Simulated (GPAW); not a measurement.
# As2Se (I4_1/amd) in GPAW: a series of runs

The runs below take As2Se through relaxation of cell and atoms, with PBEsol, PBEsol+D3, PBEsol+D3(BJ).

All numbers are computed with GPAW 26.7.0; they aren't measurements. Logs are shortened: lines on timing, memory, paths and dates and some standing lists are left out, and cuts for length are marked. The log counts tension as positive stress, the text compression.

### Step 1. The structure

It takes space group I4_1/amd (No. 141, tetragonal). Conventional cell: a = 7.059 Å, b = 7.059 Å, c = 5.307 Å, α = 90.00°, β = 90.00°, γ = 90.00°. Se (site symmetry -4m2) has 4 As at 2.66 Å as nearest neighbours. As (site symmetry 2/m) is surrounded by 2 Se at 2.66 Å and 4 As at 2.83 Å.

The cell comes from a database or a generator and needn't be the stable form of this composition.

### Step 2. Relaxation of cell and atoms, PBEsol

run.py

```python
from ase import Atoms
from ase.filters import FrechetCellFilter
from ase.io import write
from ase.optimize import BFGS
from gpaw import GPAW, PW, setup_paths

setup_paths.insert(0, '.')

atoms = Atoms(['Se', 'Se', 'As', 'As', 'As', 'As'],
              cell=[[-3.529418, 3.529418, 2.653571],
                    [3.529418, -3.529418, 2.653571],
                    [3.529418, 3.529418, -2.653571]],
              scaled_positions=[[0.25, 0.75, 0.5],
                                [0.5, 0.5, 0.0],
                                [0.875, 0.125, 0.25],
                                [0.875, 0.625, 0.75],
                                [0.375, 0.125, 0.25],
                                [0.875, 0.125, 0.75]],
              pbc=True)

calc = GPAW(mode=PW(600),
            xc='PBEsol',
            kpts={'size': (5, 5, 5), 'gamma': True},
            occupations={'name': 'fermi-dirac', 'width': 0.05},
            nbands=30,
            convergence={'density': 1e-05, 'forces': 0.0001},
            maxiter=150,
            txt='gpaw.txt')
atoms.calc = calc
opt = BFGS(FrechetCellFilter(atoms), trajectory='relax.traj', logfile='-')
done = opt.run(fmax=0.02, steps=60)
calc.write('gs.gpw')
write('result.traj', atoms)
print('Converged:', done)
print('Cell:', atoms.cell.cellpar().round(4))
print('Volume:', round(atoms.get_volume(), 4))
print(atoms.get_scaled_positions().round(5))
```

Potentials or basis: PAW data sets generated in the run's folder for this functional, pw.

Launch:

```console
> gpaw-setup -f PBEsol As Se
> OMP_NUM_THREADS=1 python run.py
```

gpaw.txt:

```text
__  _  _
 | _ |_)|_||  |
 |__||  | ||/\| - 26.7.0

Input parameters:
  mode=PW(ecut=600.0),
  convergence={'density': 1e-05, 'forces': 0.0001},
  kpts=MonkhorstPack(size=(5, 5, 5), gamma=True),
  maxiter=150,
  nbands=30,
  occupations=Occupations(name='fermi-dirac', width=0.05),
  xc=XC(name='PBEsol')

Diagonalizing LCAO Hamiltonian
Converting LCAO to pw mode

          As   As As
            Se
             As
                    Se

Atoms  # Å, Bohr magnetons
|   | symbol |         x |        y |        z |    initial magnetic moments |
|---|--------|-----------|----------|----------|-----------------------------|
| 0 |     Se |  3.529418 | 0.000000 | 1.326785 | ( 0.0000,  0.0000,  0.0000) |
| 1 |     Se |  0.000000 | 0.000000 | 2.653571 | ( 0.0000,  0.0000,  0.0000) |
| 2 |     As | -1.764709 | 3.529418 | 1.990178 | ( 0.0000,  0.0000,  0.0000) |
| 3 |     As |  1.764709 | 3.529418 | 1.990178 | ( 0.0000,  0.0000,  0.0000) |
| 4 |     As | -0.000000 | 1.764709 | 0.663393 | ( 0.0000,  0.0000,  0.0000) |
| 5 |     As | -0.000000 | 5.294127 | 0.663393 | ( 0.0000,  0.0000,  0.0000) |

Unit cell  # Å
| periodic |         x |         y |         z |  lengths |     angles |
|----------|-----------|-----------|-----------|----------|------------|
|      yes | -3.529418 |  3.529418 |  2.653571 | 5.652877 | 102.729867 |
|      yes |  3.529418 | -3.529418 |  2.653571 | 5.652877 | 102.729867 |
|      yes |  3.529418 |  3.529418 | -2.653571 | 5.652877 | 124.006753 |
[... 198 lines left out ...]
|         22 |        11.818 |     0.000 |
|         23 |        11.818 |     0.000 |
|        ... |               |           |
|         29 |        15.781 |     0.000 |

No gap
No difference between direct/indirect transitions

Stress tensor  # eV/Ang^3
|         x |        y |         z |
|-----------|----------|-----------|
|  0.019169 | 0.000000 | -0.000000 |
|  0.000000 | 0.019169 |  0.000000 |
| -0.000000 | 0.000000 |  0.020255 |

Forces  # eV/Ang
|        x |        y |        z |
|----------|----------|----------|
| -0.00000 |  0.00000 | -0.00000 |  # Se   0
|  0.00000 | -0.00000 |  0.00000 |  # Se   1
| -0.00001 | -0.00000 |  0.00001 |  # As   2
|  0.00001 | -0.00000 |  0.00001 |  # As   3
| -0.00000 | -0.00001 | -0.00001 |  # As   4
| -0.00000 |  0.00001 | -0.00001 |  # As   5
[... 466 lines left out ...]
|         22 |        12.673 |     0.000 |
|         23 |        12.673 |     0.000 |
|        ... |               |           |
|         29 |        16.628 |     0.000 |

No gap
No difference between direct/indirect transitions

Stress tensor  # eV/Ang^3
|        x |        y |         z |
|----------|----------|-----------|
| 0.001084 | 0.000000 |  0.000000 |
| 0.000000 | 0.001084 |  0.000000 |
| 0.000000 | 0.000000 | -0.005060 |

Forces  # eV/Ang
|        x |        y |        z |
|----------|----------|----------|
| -0.00000 |  0.00000 | -0.00000 |  # Se   0
|  0.00000 | -0.00000 |  0.00000 |  # Se   1
|  0.00001 |  0.00000 |  0.00002 |  # As   2
| -0.00001 |  0.00000 |  0.00002 |  # As   3
| -0.00000 |  0.00001 | -0.00002 |  # As   4
| -0.00000 | -0.00001 | -0.00002 |  # As   5
[... 219 lines left out ...]
|         22 |        12.634 |     0.000 |
|         23 |        12.634 |     0.000 |
|        ... |               |           |
|         29 |        16.589 |     0.000 |

No gap
No difference between direct/indirect transitions

Stress tensor  # eV/Ang^3
|        x |        y |         z |
|----------|----------|-----------|
| 0.001970 | 0.000000 |  0.000000 |
| 0.000000 | 0.001970 |  0.000000 |
| 0.000000 | 0.000000 | -0.003675 |

Forces  # eV/Ang
|        x |        y |        z |
|----------|----------|----------|
|  0.00000 | -0.00000 |  0.00000 |  # Se   0
| -0.00000 | -0.00000 | -0.00000 |  # Se   1
|  0.00004 | -0.00000 |  0.00003 |  # As   2
| -0.00004 | -0.00000 |  0.00003 |  # As   3
| -0.00000 |  0.00004 | -0.00003 |  # As   4
| -0.00000 | -0.00004 | -0.00003 |  # As   5
[... 170 lines left out ...]
SCF iterations
|iter     | |      energy | eigst |  dens |force |
|---------|-|-------------|-------|-------|------|
|iter:   1| |  -27.890913 | -4.62 |       |      |
|iter:   2| |  -27.890905 | -7.08 | -3.11 |      |
|iter:   3| |  -27.890851c| -6.31 | -3.14 |      |
|iter:   4| |  -27.890849c| -7.27 | -3.84 |      |
|iter:   5| |  -27.890848c| -7.75c| -4.59 |      |
|iter:   6| |  -27.890848c| -8.12c| -5.37c|      |
|iter:   7| |  -27.890848c| -8.62c| -5.58c|-3.73 |
|iter:   8| |  -27.890848c| -8.97c| -5.96c|-4.46c|

Converged in 8 steps
Energy contributions relative to reference atoms: (reference = -377954.435527)

Energy contributions:
  Kinetic:          39.047452
  Coulomb:         -37.839050
  Zero:             -0.053948
  External:          0.000000
  Xc:              -29.041374
  Entropy:          -0.007856
  Spinorbit:         0.000000
  ----------------------------
  Free energy:     -27.894776
  Extrapolated:    -27.890848
[... 23 lines left out ...]
|         22 |        12.619 |     0.000 |
|         23 |        12.619 |     0.000 |
|        ... |               |           |
|         29 |        16.575 |     0.000 |

No gap
No difference between direct/indirect transitions

Stress tensor  # eV/Ang^3
|         x |        y |         z |
|-----------|----------|-----------|
|  0.002289 | 0.000000 | -0.000000 |
|  0.000000 | 0.002289 |  0.000000 |
| -0.000000 | 0.000000 | -0.002940 |

Forces  # eV/Ang
|        x |        y |        z |
|----------|----------|----------|
|  0.00000 | -0.00000 |  0.00000 |  # Se   0
|  0.00000 |  0.00000 | -0.00000 |  # Se   1
|  0.00001 |  0.00000 |  0.00001 |  # As   2
| -0.00001 | -0.00000 |  0.00001 |  # As   3
| -0.00000 |  0.00001 | -0.00001 |  # As   4
| -0.00000 | -0.00001 | -0.00001 |  # As   5
[... 170 lines left out ...]
SCF iterations
|iter     | |      energy | eigst |  dens |force |
|---------|-|-------------|-------|-------|------|
|iter:   1| |  -27.892300 | -3.47 |       |      |
|iter:   2| |  -27.892232 | -6.15 | -2.54 |      |
|iter:   3| |  -27.891728c| -5.42 | -2.57 |      |
|iter:   4| |  -27.891704c| -6.43 | -3.23 |      |
|iter:   5| |  -27.891704c| -7.48c| -4.11 |      |
|iter:   6| |  -27.891704c| -7.69c| -4.50 |      |
|iter:   7| |  -27.891704c| -8.25c| -5.01c|      |
|iter:   8| |  -27.891704c| -8.72c| -5.50c|-3.62 |
|iter:   9| |  -27.891704c| -9.10c| -5.83c|-4.21c|

Converged in 9 steps
Energy contributions relative to reference atoms: (reference = -377954.435527)

Energy contributions:
  Kinetic:          38.331279
  Coulomb:         -37.257525
  Zero:             -0.053217
  External:          0.000000
  Xc:              -28.908216
  Entropy:          -0.008050
  Spinorbit:         0.000000
  ----------------------------
  Free energy:     -27.895729
  Extrapolated:    -27.891704
[... 23 lines left out ...]
|         22 |        12.596 |     0.000 |
|         23 |        12.596 |     0.000 |
|        ... |               |           |
|         29 |        16.551 |     0.000 |

No gap
No difference between direct/indirect transitions

Stress tensor  # eV/Ang^3
|         x |         y |         z |
|-----------|-----------|-----------|
|  0.002798 | -0.000000 | -0.000000 |
| -0.000000 |  0.002798 | -0.000000 |
| -0.000000 | -0.000000 | -0.000614 |

Forces  # eV/Ang
|        x |        y |        z |
|----------|----------|----------|
|  0.00000 | -0.00000 |  0.00000 |  # Se   0
| -0.00000 |  0.00000 | -0.00000 |  # Se   1
| -0.00003 |  0.00000 | -0.00003 |  # As   2
|  0.00003 | -0.00000 | -0.00003 |  # As   3
|  0.00000 | -0.00003 |  0.00003 |  # As   4
|  0.00000 |  0.00003 |  0.00003 |  # As   5
[... 220 lines left out ...]
|         22 |        12.611 |     0.000 |
|         23 |        12.611 |     0.000 |
|        ... |               |           |
|         29 |        16.567 |     0.000 |

No gap
No difference between direct/indirect transitions

Stress tensor  # eV/Ang^3
|         x |         y |         z |
|-----------|-----------|-----------|
|  0.002404 | -0.000000 | -0.000000 |
| -0.000000 |  0.002404 | -0.000000 |
| -0.000000 | -0.000000 |  0.000983 |

Forces  # eV/Ang
|        x |        y |        z |
|----------|----------|----------|
|  0.00000 |  0.00000 |  0.00000 |  # Se   0
|  0.00000 | -0.00000 | -0.00000 |  # Se   1
| -0.00008 | -0.00000 | -0.00007 |  # As   2
|  0.00008 | -0.00000 | -0.00007 |  # As   3
|  0.00000 | -0.00008 |  0.00007 |  # As   4
|  0.00000 |  0.00008 |  0.00007 |  # As   5
[... 220 lines left out ...]
|         22 |        12.668 |     0.000 |
|         23 |        12.668 |     0.000 |
|        ... |               |           |
|         29 |        16.624 |     0.000 |

No gap
No difference between direct/indirect transitions

Stress tensor  # eV/Ang^3
|         x |         y |         z |
|-----------|-----------|-----------|
|  0.001095 | -0.000000 | -0.000000 |
| -0.000000 |  0.001095 | -0.000000 |
| -0.000000 | -0.000000 |  0.001220 |

Forces  # eV/Ang
|        x |        y |        z |
|----------|----------|----------|
|  0.00000 |  0.00000 | -0.00000 |  # Se   0
|  0.00000 | -0.00000 |  0.00000 |  # Se   1
| -0.00010 | -0.00000 | -0.00010 |  # As   2
|  0.00010 | -0.00000 | -0.00010 |  # As   3
|  0.00000 | -0.00010 |  0.00010 |  # As   4
|  0.00000 |  0.00010 |  0.00010 |  # As   5
[... 170 lines left out ...]
SCF iterations
|iter     | |      energy | eigst |  dens |force |
|---------|-|-------------|-------|-------|------|
|iter:   1| |  -27.893696 | -3.95 |       |      |
|iter:   2| |  -27.893633 | -6.32 | -2.72 |      |
|iter:   3| |  -27.893249c| -5.36 | -2.75 |      |
|iter:   4| |  -27.893236c| -6.39 | -3.51 |      |
|iter:   5| |  -27.893233c| -7.42c| -4.05 |      |
|iter:   6| |  -27.893233c| -8.08c| -4.35 |      |
|iter:   7| |  -27.893233c| -8.64c| -5.06c|      |
|iter:   8| |  -27.893233c| -9.17c| -5.54c|-3.72 |
|iter:   9| |  -27.893233c| -9.56c| -5.91c|-4.52c|

Converged in 9 steps
Energy contributions relative to reference atoms: (reference = -377954.435527)

Energy contributions:
  Kinetic:          39.196237
  Coulomb:         -37.928032
  Zero:             -0.053835
  External:          0.000000
  Xc:              -29.103331
  Entropy:          -0.008545
  Spinorbit:         0.000000
  ----------------------------
  Free energy:     -27.897506
  Extrapolated:    -27.893233
[... 23 lines left out ...]
|         22 |        12.707 |     0.000 |
|         23 |        12.707 |     0.000 |
|        ... |               |           |
|         29 |        16.663 |     0.000 |

No gap
No difference between direct/indirect transitions

Stress tensor  # eV/Ang^3
|         x |         y |         z |
|-----------|-----------|-----------|
|  0.000196 | -0.000000 | -0.000000 |
| -0.000000 |  0.000196 |  0.000000 |
| -0.000000 |  0.000000 |  0.000446 |

Forces  # eV/Ang
|        x |        y |        z |
|----------|----------|----------|
| -0.00000 |  0.00000 | -0.00000 |  # Se   0
|  0.00000 | -0.00000 |  0.00000 |  # Se   1
| -0.00009 |  0.00000 | -0.00008 |  # As   2
|  0.00009 |  0.00000 | -0.00008 |  # As   3
|  0.00000 | -0.00009 |  0.00008 |  # As   4
|  0.00000 |  0.00009 |  0.00008 |  # As   5

# Writing to gs.gpw (mode='')
```

Wall time 2.5 min (1 thread of Intel Xeon 6975P-C (Granite Rapids), shared host); peak memory 0.29 GiB.

Results:

* Free energy: -27.8975 eV
* Relaxed volume: 21.08 Å³/atom
* Relaxed cell: a = 5.562 Å, b = 5.562 Å, c = 5.562 Å, α = 102.99°, β = 102.99°, γ = 123.40°
* Space group after relaxing (to 0.05 Å): I4_1/amd (No. 141)
* Energy gained by relaxing: 9.6 meV/atom
* Ionic steps: 9
* Pressure after relaxing: 0.0 GPa
* Band gap on the k mesh: none (metal or under the smearing width)

The path:
```tsv
step	energy change (eV)	largest force (eV/Å)	pressure (GPa)	volume (Å³)
1	0.0000	0.0000	-3.13	132.22
2	-0.0076	0.0000	-2.92	131.81
3	-0.0546	0.0000	0.15	126.55
4	-0.0549	0.0001	-0.01	126.80
5	-0.0551	0.0000	-0.09	126.90
6	-0.0560	0.0000	-0.27	127.09
7	-0.0568	0.0001	-0.31	127.04
8	-0.0574	0.0001	-0.18	126.73
9	-0.0575	0.0001	-0.04	126.49
```

Final structure:
```
Se As
1.0
    -3.46294    3.46294    2.63698
     3.46294   -3.46294    2.63698
     3.46294    3.46294   -2.63698
Se As
2 4
Direct
  0.25000 0.75000 0.50000
  0.50000 0.50000 0.00000
  0.87500 0.12500 0.25000
  0.87500 0.62500 0.75000
  0.37500 0.12500 0.25000
  0.87500 0.12500 0.75000
```

Caveat: the real-space grid changes only in steps as the cell moves.

### Step 3. Relaxation of cell and atoms, PBEsol+D3

run.py: that of step 2 with these lines changed.

```diff
@@ -1,2 +1,3 @@
 from ase import Atoms
+from ase.calculators.mixing import SumCalculator
 from ase.filters import FrechetCellFilter
@@ -4,2 +5,3 @@
 from ase.optimize import BFGS
+from dftd3.ase import DFTD3
 from gpaw import GPAW, PW, setup_paths
@@ -28,3 +30,3 @@
             txt='gpaw.txt')
-atoms.calc = calc
+atoms.calc = SumCalculator([calc, DFTD3(method='pbesol', damping='d3zero')])
 opt = BFGS(FrechetCellFilter(atoms), trajectory='relax.traj', logfile='-')
```

Potentials or basis: PAW data sets generated in the run's folder for this functional, pw.

Launch:

```console
> gpaw-setup -f PBEsol As Se
> OMP_NUM_THREADS=1 python run.py
```

Wall time 2.5 min (1 thread of Intel Xeon 6975P-C (Granite Rapids), shared host); peak memory 0.31 GiB.

Results (log left out):

| Quantity | Value |
| --- | --- |
| Free energy | -29.1930 eV |
| Relaxed volume | 20.73 Å³/atom |
| Relaxed cell | a = 5.529 Å, b = 5.529 Å, c = 5.529 Å, α = 103.07°, β = 103.07°, γ = 123.20° |
| Space group after relaxing (to 0.05 Å) | I4_1/amd (No. 141) |
| Energy gained by relaxing | 18.8 meV/atom |
| Ionic steps | 9 |
| Pressure after relaxing | 0.0 GPa |
| Band gap on the k mesh | none (metal or under the smearing width) |
| Dispersion energy per atom | -0.217 eV |

Step by step:
```csv
step,energy change (eV),largest force (eV/Å),pressure (GPa),volume (Å³)
1,0.0000,0.0000,-4.44,132.22
2,-0.0154,0.0000,-4.15,131.64
3,-0.1077,0.0000,0.32,124.33
4,-0.1084,0.0000,-0.02,124.81
5,-0.1087,0.0000,-0.08,124.89
6,-0.1111,0.0000,-0.37,125.15
7,-0.1124,0.0000,-0.34,124.97
8,-0.1130,0.0001,-0.13,124.56
9,-0.1131,0.0001,-0.02,124.40
```

Final structure:
```
Se As
1.0
    -3.43908    3.43908    2.62947
     3.43908   -3.43908    2.62947
     3.43908    3.43908   -2.62947
Se As
2 4
Direct
  0.25000 0.75000 0.50000
  0.50000 0.50000 0.00000
  0.87500 0.12500 0.25000
  0.87500 0.62500 0.75000
  0.37500 0.12500 0.25000
  0.87500 0.12500 0.75000
```

Levels at points of the mesh, in eV from the Fermi level:
```
           k point  band 13  band 14  band 15  band 16  band 17  band 18  band 19  band 20
(0.00, 0.00, 0.00)    -2.96    -2.96    -2.96    -0.95     2.47     3.20     3.20     3.27
```

Caveat: the real-space grid changes only in steps as the cell moves; pairwise dispersion overbinds metals, which lowers pressure and volume.

### Step 4. Relaxation of cell and atoms, PBEsol+D3(BJ)

run.py: that of step 3 with these lines changed.

```diff
@@ -30,3 +30,3 @@
             txt='gpaw.txt')
-atoms.calc = SumCalculator([calc, DFTD3(method='pbesol', damping='d3zero')])
+atoms.calc = SumCalculator([calc, DFTD3(method='pbesol', damping='d3bj')])
 opt = BFGS(FrechetCellFilter(atoms), trajectory='relax.traj', logfile='-')
```

Launch:

```console
> gpaw-setup -f PBEsol As Se
> OMP_NUM_THREADS=1 python run.py
```

Wall time 2.3 min (1 thread of Intel Xeon 6975P-C (Granite Rapids), shared host); peak memory 0.34 GiB.

Results (log left out):

- Free energy: -30.1545 eV
- Relaxed volume: 20.28 Å³/atom
- Relaxed cell: a = 5.482 Å, b = 5.482 Å, c = 5.482 Å, α = 103.30°, β = 103.30°, γ = 122.69°
- Space group after relaxing (to 0.05 Å): I4_1/amd (No. 141)
- Energy gained by relaxing: 33.4 meV/atom
- Ionic steps: 8
- Pressure after relaxing: 0.0 GPa
- Band gap on the k mesh: none (metal or under the smearing width)
- Dispersion energy per atom: -0.384 eV

Step by step:
| step | energy change (eV) | largest force (eV/Å) | pressure (GPa) | volume (Å³) |
| --- | --- | --- | --- | --- |
| 1 | 0.0000 | 0.0000 | -5.75 | 132.22 |
| 2 | -0.0259 | 0.0000 | -5.40 | 131.47 |
| 3 | -0.1864 | 0.0000 | 0.62 | 121.58 |
| 4 | -0.1885 | 0.0000 | -0.06 | 122.49 |
| 5 | -0.1892 | 0.0000 | -0.10 | 122.52 |
| 6 | -0.1988 | 0.0000 | -0.43 | 122.46 |
| 7 | -0.2002 | 0.0000 | -0.21 | 121.98 |
| 8 | -0.2004 | 0.0001 | -0.02 | 121.67 |

Final structure:
```
Se As
1.0
    -3.40150    3.40150    2.62897
     3.40150   -3.40150    2.62897
     3.40150    3.40150   -2.62897
Se As
2 4
Direct
  0.25000 0.75000 0.50000
  0.50000 0.50000 0.00000
  0.87500 0.12500 0.25000
  0.87500 0.62500 0.75000
  0.37500 0.12500 0.25000
  0.87500 0.12500 0.75000
```

Levels at points of the mesh, in eV from the Fermi level:
```tsv
k point	band 14	band 15	band 16	band 17	band 18	band 19
(0.00, 0.00, 0.00)	-2.96	-2.96	-0.88	2.51	3.25	3.28
```

Caveat: the real-space grid changes only in steps as the cell moves; pairwise dispersion overbinds metals, which lowers pressure and volume.

### Step 5. The runs side by side

| level | gap on the mesh (eV) | pressure (GPa) | relaxed volume (Å³/atom) |
| --- | --- | --- | --- |
| PBEsol | none | 0.0 | 21.08 |
| PBEsol+D3 | none | 0.0 | 20.73 |
| PBEsol+D3(BJ) | none | 0.0 | 20.28 |

Alike in all rows: task relaxation of cell and atoms; potentials or basis PAW data sets generated in the run's folder for this functional, pw; no spin polarisation; cell relaxed; k mesh 5 × 5 × 5; cutoff (eV) 600; smearing fermi-dirac 0.05 eV.

Caveats: the real-space grid changes only in steps as the cell moves; pairwise dispersion overbinds metals, which lowers pressure and volume (some runs).

Total energies depend on the potentials used, so only differences within one code and one set of settings carry meaning.
